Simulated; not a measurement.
Program: an electronic-structure code.

input.yaml

```yaml
crystal:
  lattice:
    - [0.0, 6.71262, 6.71262]
    - [6.71262, 0.0, 6.71262]
    - [6.71262, 6.71262, 0.0]
  atoms:
    - { symbol: Rb, position: [0.12633711, -0.06063746, -0.13249629] }
    - { symbol: Cl, position: [0.35531615, 0.2565393, 0.080335] }
    - { symbol: Cl, position: [0.10798748, 0.39001541, 0.69284194] }
    - { symbol: Rb, position: [-0.06745323, 0.41446045, 0.20357774] }
    - { symbol: Cl, position: [0.55742027, 0.41109295, 0.22601996] }
    - { symbol: Rb, position: [-0.11118917, 0.80022891, 0.56047949] }
    - { symbol: Cl, position: [0.23312686, 0.88972208, 0.47019071] }
    - { symbol: Rb, position: [0.57414082, -0.1203719, 0.12228639] }
    - { symbol: Cl, position: [0.78384555, 0.11101084, 0.26014094] }
    - { symbol: Rb, position: [0.29429034, 0.22969917, 0.44204513] }
    - { symbol: Cl, position: [0.834515, 0.05931788, 0.71510418] }
    - { symbol: Rb, position: [0.6967457, 0.42233039, -0.17077074] }
    - { symbol: Cl, position: [0.94721081, 0.69411944, 0.24593846] }
    - { symbol: Rb, position: [0.35970076, 0.44496643, 0.6885089] }
    - { symbol: Cl, position: [0.48779826, 0.8731302, 0.7943783] }
basis:
  ecutwfc: 420.0
kpoints:
  mp_grid: { grid: [1, 1, 1] }
hamiltonian:
  xc: pbe
scf:
  occupations: { method: fermi_dirac, width: 0.05 }
  lower_state_search: "off"
  max_iter: 59
md:
  timestep: 8
  n_steps: 25
  ensemble: nve
  temperature: 1920.0
  initial_velocities: maxwell_boltzmann
  seed: 291927
  friction: 0.01
```

Run as:

```bash
$ dft run input.yaml --threads 1 --pin off --max-ram 3072MiB --backend cpu --events-out ev --progress --plain --runs-dir out
```

What does the program answer?

The input was rejected before any iteration.

```
Error: invalid value for `md.friction`: only applies to ensemble: nvt_langevin or npt_langevin — drop it or switch ensemble
```

Cost: the PBE dynamics run behind this (15 atoms in its input) lasted 0.04 s of wall time on one thread of AMD EPYC 7R13 (Zen 3). The host was shared, so the time is rough. The program was a development build.
